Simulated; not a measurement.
# N (Fm-3m): test of the smearing width from a Python script

How much does the smearing width move the energy of N (Fm-3m)? A script is to give a test of the smearing width; the system is N (Fm-3m).

Computed with the Python package of the program. Level of theory: DFT LDA, plane waves, PAW.

## 1. The structure

It takes space group Fm-3m (No. 225, cubic). The conventional cell has a = 3.108 Å, b = 3.108 Å, c = 3.108 Å, α = 90.00°, β = 90.00°, γ = 90.00°. N (site symmetry m-3m) has 12 N at 2.20 Å as nearest neighbours.

n.cif, read by the script:

```cif
data_N
_cell_length_a 2.197417
_cell_length_b 2.197417
_cell_length_c 2.197417
_cell_angle_alpha 60.00000
_cell_angle_beta 60.00000
_cell_angle_gamma 60.00000
_symmetry_space_group_name_H-M 'P 1'
_symmetry_Int_Tables_number 1
loop_
_symmetry_equiv_pos_as_xyz
'x, y, z'
loop_
_atom_site_label
_atom_site_type_symbol
_atom_site_fract_x
_atom_site_fract_y
_atom_site_fract_z
N1 N    0.000000    0.000000    0.000000
```

## 2. Script

The input, smear.py:

```python
"""Smearing width test for N."""

import dft as az
from ase.io import read
from tabulate import tabulate

FUNCTIONAL = "LDA"
KSPACING = 0.26


def main() -> None:
    atoms = read("n.cif")
    cell = az.Crystal.from_ase(atoms)

    calc = cell.calculation()
    calc = calc.functional(FUNCTIONAL).kpoints(spacing=KSPACING)
    calc = calc.stress()

    rows = []
    for value in [0.25, 0.15, 0.1, 0.05, 0.025]:
        r = calc.occupations("cold", width=value).run(threads=1).report
        rows.append((value, r["free_energy_ev"] / len(r["lattice"]["sites"]), r["n_iterations"], sum(r["stress_gpa"][i][i] for i in range(3)) / 3, r["n_kpoints"]))

    print(tabulate(rows, headers=["width (eV)", "F/atom (eV)", "iterations", "P (GPa)", "k-points"], floatfmt=".4f", tablefmt="github"))

    # the last row is the reference
    for row in rows[:-1]:
        shift = 1000 * (row[1] - rows[-1][1])
        print(f"{row[0]}: {shift:+.2f} meV/atom" + ("  (within 5 meV)" if abs(shift) < 5 else ""))


if __name__ == "__main__":
    main()
```

## 3. The input behind the calls

The package turns the script's settings into the engine's input (first run):

```yaml
crystal:
  lattice:
    - [2.197417, 0.0, 0.0]
    - [1.0987085000000003, 1.9030189447077899, 0.0]
    - [1.0987085000000003, 0.63433964823593, 1.7941834673724608]
  atoms:
    - { symbol: "N", position: [0.0, 0.0, 0.0] }
kpoints:
  mp_grid:
    kspacing: 0.26
hamiltonian:
  xc: lda
scf:
  occupations:
    method: cold
    width: 0.25
output:
  stress: true
```

## 4. Running it

Started as:

```bash
$ python smear.py
```

Log:

```text
DeckWarning: basis.ecutwfc = 420 eV, auto-derived from the records' recommended cutoffs: set by N (normal level)
|   width (eV) |   F/atom (eV) |   iterations |   P (GPa) |   k-points |
|--------------|---------------|--------------|-----------|------------|
|       0.2500 |     -369.4353 |            7 |  -12.1548 |        104 |
|       0.1500 |     -369.4333 |            7 |  -12.1120 |        104 |
|       0.1000 |     -369.4332 |            7 |  -12.0628 |        104 |
|       0.0500 |     -369.4333 |            7 |  -12.1080 |        104 |
|       0.0250 |     -369.4333 |            7 |  -12.1570 |        104 |
0.25: -1.91 meV/atom  (within 5 meV)
0.15: +0.04 meV/atom  (within 5 meV)
0.1: +0.15 meV/atom  (within 5 meV)
0.05: +0.02 meV/atom  (within 5 meV)
```

(Warnings from the package without file and line.)

Run time: 3 s. Hardware: 1 thread of AMD EPYC 7R43 (Zen 3), shared host; peak memory 0.39 GiB.

## 5. Inputs of later runs

The engine's inputs for some of the other runs:

Run 2, against run 1:

```diff
@@ -16 +16 @@
-    width: 0.25
+    width: 0.15
```

Run 3, against run 1:

```diff
@@ -16 +16 @@
-    width: 0.25
+    width: 0.1
```

Run 4, against run 1:

```diff
@@ -16 +16 @@
-    width: 0.25
+    width: 0.05
```

## 6. What each run gave

One row for each of the 5 runs:

| run | width (eV) | energy from run 5 (meV/atom) | the same at zero width (meV/atom) | pressure (GPa) | SCF cycles | CPU time (s) |
| --- | --- | --- | --- | --- | --- | --- |
| 1 | 0.25 | -1.91 | 0.49 | -12.15 | 7 | 0.4 |
| 2 | 0.15 | 0.04 | 0.43 | -12.11 | 7 | 0.37 |
| 3 | 0.1 | 0.15 | 0.08 | -12.06 | 7 | 0.38 |
| 4 | 0.05 | 0.02 | 0.00 | -12.11 | 7 | 0.38 |
| 5 | 0.025 | 0.00 | 0.00 | -12.16 | 7 | 0.38 |

Energies are free energies F = E - TS of the smeared occupations. 

## 7. Outcome

| quantity | value |
| --- | --- |
| runs compared | 5 |
| last run but one, from the last | +0.02 meV/atom |
| within 5 meV/atom of the last run from | 0.25 |

In words: Going from 0.025 to 0.25 eV changes F by -1.9 meV an atom. This scheme is built to cancel the term in the square of the width, so the shifts stay small and are partly the mesh's error. The pressure moves from -12.16 to -12.15 GPa. What to keep in mind:
- The cell holds an odd number of electrons and is run without spin, so a magnetic state may lie lower.
- For a metal this k-point mesh is coarse: on a finer one energies can move by several to tens of meV an atom and pressures by half a GPa or more, differences at one mesh by less.
- No spin polarisation was allowed.
- The narrowest width needs the finest mesh, so the last row is no converged reference.
- At these settings the cell as given stands under about -12 GPa, so it isn't at this functional's equilibrium volume.
- This isn't the structure that N takes at ambient conditions.
